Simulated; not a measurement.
**Hf: response to strain**

Hf is deformed so: zz strain of +2 %. What stress and forces result, by LAPW, PAW and all-electron datasets made for the crystal?

Program: an electronic-structure code. Level of theory: DFT PBE, scalar-relativistic. These are calculated values, not measurements.

**1. The system as given**

Symmetry: Im-3m, No. 229, cubic system. Conventional cell: a = 3.610 Å, b = 3.610 Å, c = 3.610 Å, α = 90.00°, β = 90.00°, γ = 90.00°. Hf (site symmetry m-3m) has 8 Hf at 3.13 Å as nearest neighbours.

Coordinates:

```xyz
1
Lattice="-1.8050 1.8050 1.8050 1.8050 -1.8050 1.8050 1.8050 1.8050 -1.8050" Properties=species:S:1:pos:R:3 pbc="T T T"
Hf    0.0000    0.0000    0.0000
```

**2. After the deformation**

Space group Im-3m before, I4/mmm after.

**3. Full-potential LAPW**

The input, input.yaml:

```yaml
crystal:
  lattice:
    - [-1.805, 1.805, 1.8411]
    - [1.805, -1.805, 1.8411]
    - [1.805, 1.805, -1.8411]
  atoms:
    - { symbol: Hf, position: [0.0, 0.0, 0.0] }
kpoints:
  mp_grid: { grid: [14, 14, 14] }
  band_path:
    path:
      - [0.0, 0.0, 0.0]
      - [0.0, 0.0, 0.5]
      - [0.25, 0.25, 0.25]
      - [0.0, 0.5, 0.0]
      - [0.0, 0.0, 0.0]
      - [0.5, 0.5, -0.5]
      - [0.4902921953, 0.5097078047, -0.4902921953]
      - [-0.4902921953, 0.4902921953, 0.4902921953]
      - [0.0, 0.0, 0.0]
    npoints: 5
scf:
  occupations: { method: fermi_dirac, width: 0.05 }
hamiltonian:
  xc: pbe
  pseudopotentials: { kind: all_electron, lapw: { basis_error: 0.0005 } }
output:
  forces: true
  stress: true
  eigenvalues: true
```

Launch:

```sh
dft run input.yaml --threads 1 --pin off --max-ram 3072MiB --backend cpu --events-out ev --progress --plain --runs-dir out
```

Output (excerpt; [...] marks lines left out):

```text
LAPW: plane waves up to 7.716 Å⁻¹, error target 5.0e-4 eV per atom; small_component_spin mean_spin; Hf in spheres of 1.574 Å, 36 of its electrons in bands, Dirac shells []
[...]
Pseudopotentials: kind: all_electron
Pseudopotential: Hf, LAPW, valence charge 36, Koelling and Harmon's equation, gaussian nucleus
Functional definition: PBE
[...]
Crystal: 1 atoms, lattice volume = 23.993 Å³
Basis set: ecut = 226.84156422798517 eV, 185 PW (Γ), exchange–correlation at level 2
Bands: 22, of which v1, the nominal top of the filled ones, is band 18 counted from 1 (17 counted from 0)
Symmetry: 16 space group operations
Space group: I4/mmm (ITA 139), of the structure as read, at distance tolerance 2.9e-5 Å
k-points: 244 of 2744
[...]
SCF iter   1: F=—  HF=-410250.148656 eV  |F-HF|=—  |Δ(HF+E_count)|=         —  Δρ=2.02e-2  dr2=9.03e-2  ethr=2.50e-4  ⟨swp⟩=2.7  Hψ=33987  notcnv=0
[...]
SCF iter   8: F=-410250.038600 eV  HF=-410250.038600 eV  |F-HF|=1.75e-10  |Δ(HF+E_count)|=   5.27e-8  Δρ=1.11e-5  dr2=1.81e-8  ethr=2.30e-9  ⟨swp⟩=2.0  Hψ=16197  notcnv=0
[...]
NSCF: frozen V_eff on 41 k-points
SCF converged after 8 iterations
Free energy (F): -410250.038600 eV
[...]
E sigma→0 (E₀):  -410250.029672 eV
Entropy (-TS):   -0.017856 eV (-17.856 meV/atom)
Fermi energy:    18.388061 eV
[...]
--- Forces (eV/Å), atoms counted from 1 ---
  atom   1  Hf    -0.00000000     0.00000000    -0.00000000
[...]
--- Stress (GPa, compression-positive) ---
       -6.833025       0.000000       0.000000
        0.000000      -6.833025      -0.000000
        0.000000      -0.000000      -5.790524
  P = ⅓ Tr σ = -6.4855 GPa (-64.855 kbar)
--- Band table (eV; the first three rows and the last of 244) ---
  k-point 0: bands = ["-182.8006", "-182.7997", "-182.7997", "-182.7983", "-182.7983", "-43.3625", "-11.6858", "-11.6857", "-11.6857", "6.6645", "6.6649", "6.6649", "6.7208", "6.7239", "6.7239", "6.7471", "11.5838", "19.7854", "19.7854", "19.9848", "22.2940", "22.5669"]
[...]
```

It took 24 s on 1 thread of Arm Neoverse V2, shared host; peak memory 0.47 GiB.

Result: pressure -6.49 GPa; no gap.

**4. PAW with frozen cores**

The input, input.yaml:

```yaml
crystal:
  lattice:
    - [-1.805, 1.805, 1.8411]
    - [1.805, -1.805, 1.8411]
    - [1.805, 1.805, -1.8411]
  atoms:
    - { symbol: Hf, position: [0.0, 0.0, 0.0] }
kpoints:
  mp_grid: { grid: [14, 14, 14] }
scf:
  occupations: { method: fermi_dirac, width: 0.05 }
hamiltonian:
  xc: pbe
  pseudopotentials: { kind: paw }
output:
  forces: true
  stress: true
  eigenvalues: true
  efg: { contact_densities: true }
```

Launch:

```sh
dft run input.yaml --threads 1 --pin off --max-ram 3072MiB --backend cpu --events-out ev --progress --plain --runs-dir out
```

Output (excerpt; [...] marks lines left out):

```text
Hf: output.efg is read without spin–orbit coupling, which moves field gradients at and beside such atoms by some per cent and up to a factor of two; PAW files take it under magnetization.noncollinear and magnetization.spin_orbit
[...]
Pseudopotentials: kind: paw
Pseudopotential: Hf, paw, valence charge 26, recommended cutoff 420 eV (normal)
[... 1 set-up line as earlier in the session ...]
[...]
Crystal: 1 atoms, lattice volume = 23.993 Å³
Basis set: ecut = 420 eV, 459 PW (Γ), exchange–correlation on 48×48×48 points (8 copies of the dense FFT grid, shifted against one another)
Bands: 17, of which v1, the nominal top of the filled ones, is band 13 counted from 1 (12 counted from 0)
[... 2 set-up lines as earlier in the session ...]
k-points: 244 of 2744
[...]
SCF converged after 6 iterations
Free energy (F): -15721.155017 eV
[...]
E sigma→0 (E₀):  -15721.146086 eV
Entropy (-TS):   -0.017861 eV (-17.861 meV/atom)
Fermi energy:    18.094530 eV
[...]
--- Forces (eV/Å), atoms counted from 1 ---
  atom   1  Hf     0.00000000    -0.00000000    -0.00000000
[...]
--- Stress (GPa, compression-positive) ---
       -6.844400       0.000000       0.000000
        0.000000      -6.844400      -0.000000
        0.000000      -0.000000      -5.799085
  P = ⅓ Tr σ = -6.4960 GPa (-64.960 kbar)
--- PAW observables at the nuclei: V_zz in 10²¹ V/m², potentials from the cell's mean, atoms counted from 1 ---
  atom   1  Hf V_zz =    +0.233212   η = 0.0000   by run symmetry: allowed
            electrostatic potential = -14181.807724 V   contact ρ = 7528661.639297 e/Å³
--- Band table (eV; the first three rows and the last of 244) ---
  k-point 0: bands = ["-43.6509", "-11.9776", "-11.9776", "-11.9776", "6.3783", "6.3787", "6.3787", "6.4349", "6.4380", "6.4380", "6.4609", "11.2905", "19.4924", "19.4924", "19.6918", "22.0016", "22.2746"]
[...]
```

It took 5 s on 1 thread of Arm Neoverse V2, shared host; peak memory 0.41 GiB.

Result: pressure -6.50 GPa; no gap; Vzz Hf 0.23 (η = 0.00) (10²¹ V/m²).

**5. All-electron PAW on datasets made for the crystal**

Changes to input.yaml since step 4:

```diff
@@ -13,3 +13,3 @@
   xc: pbe
-  pseudopotentials: { kind: paw }
+  pseudopotentials: { kind: all_electron, datasets: crystal }
 output:
```

Launch:

```sh
dft run input.yaml --threads 1 --pin off --max-ram 3072MiB --backend cpu --events-out ev --progress --plain --runs-dir out
```

Output (excerpt; [...] marks lines left out):

```text
[...]
band count auto-derived: 18 (N_el = 26.0; filled up to band 13; 17 by the electrons, moments and atoms)
Hf: output.efg is read without spin–orbit coupling, which moves field gradients at and beside such atoms by some per cent and up to a factor of two; PAW files take it under magnetization.noncollinear and magnetization.spin_orbit
[...]
[... 1 set-up line as earlier in the session ...]
Pseudopotential: Hf, paw, valence charge 26, recommended cutoff 400 eV (normal), Koelling and Harmon's equation, gaussian nucleus
[... 1 set-up line as earlier in the session ...]
[...]
Crystal: 1 atoms, lattice volume = 23.993 Å³
Basis set: ecut = 400 eV, 431 PW (Γ), exchange–correlation on 48×48×48 points (8 copies of the dense FFT grid, shifted against one another)
Bands: 18, of which v1, the nominal top of the filled ones, is band 13 counted from 1 (12 counted from 0)
[... 1 set-up line as earlier in the session ...]
[...]
Fermi energy:    18.388056 eV
[...]
  The terms above E_closure are by the made datasets' own strengths, without shells solved beside the bands.
--- Forces (eV/Å), atoms counted from 1 ---
  atom   1  Hf     0.00000000    -0.00000000     0.00000000
[...]
--- Stress (GPa, compression-positive) ---
       -6.834084      -0.000000      -0.000000
       -0.000000      -6.834084       0.000000
       -0.000000       0.000000      -5.791199
  P = ⅓ Tr σ = -6.4865 GPa (-64.865 kbar)
--- PAW observables at the nuclei: V_zz in 10²¹ V/m², potentials from the cell's mean, atoms counted from 1 ---
  atom   1  Hf V_zz =    +0.239856   η = 0.0000   by run symmetry: allowed
            electrostatic potential = -14181.783923 V   contact ρ = 7525257.435887 e/Å³
--- Band table (eV; the first three rows and the last of 244) ---
  k-point 0: bands = ["-43.3625", "-11.6858", "-11.6857", "-11.6857", "6.6645", "6.6649", "6.6649", "6.7208", "6.7240", "6.7240", "6.7471", "11.5838", "19.7854", "19.7854", "19.9848", "22.2940"]
[...]
```

Run time: 17 s. Hardware: 1 thread of Arm Neoverse V2, shared host; peak memory 0.63 GiB.

Result: pressure -6.49 GPa; no gap; Vzz Hf 0.24 (η = 0.00) (10²¹ V/m²).

**6. Stress and forces compared**

Stress (GPa, compression positive):

```tsv
method	xx	yy	zz	yz	xz	xy
LAPW	-6.83	-6.83	-5.79	0.00	0.00	0.00
PAW	-6.84	-6.84	-5.80	0.00	0.00	0.00
crystal datasets	-6.83	-6.83	-5.79	0.00	0.00	0.00
```

```
          method  pressure (GPa)  Vzz Hf (10²¹ V/m²)  SCF cycles, all passes
            LAPW           -6.49                   –                       8
             PAW           -6.50                0.23                       6
crystal datasets           -6.49                0.24                       9
```

**7. Outcome**

```
                                 quantity                                              value
                                 pressure  LAPW -6.49, PAW -6.50, crystal datasets -6.49 GPa
largest shear or deviatoric stress (LAPW)                                           0.70 GPa
```

**Reading.** The largest part of the stress beyond the pressure is 0.70 GPa in size, in the zz component. No run of the undeformed cell stands beside it, so the pressure holds what the given cell had before the change. PAW: stress within 0.01 GPa of LAPW. Crystal datasets: stress within 0.01 GPa of LAPW. Spin-orbit coupling is left out, though the cell holds Hf; in elements this heavy it can shift bands and gaps by tenths of an eV.
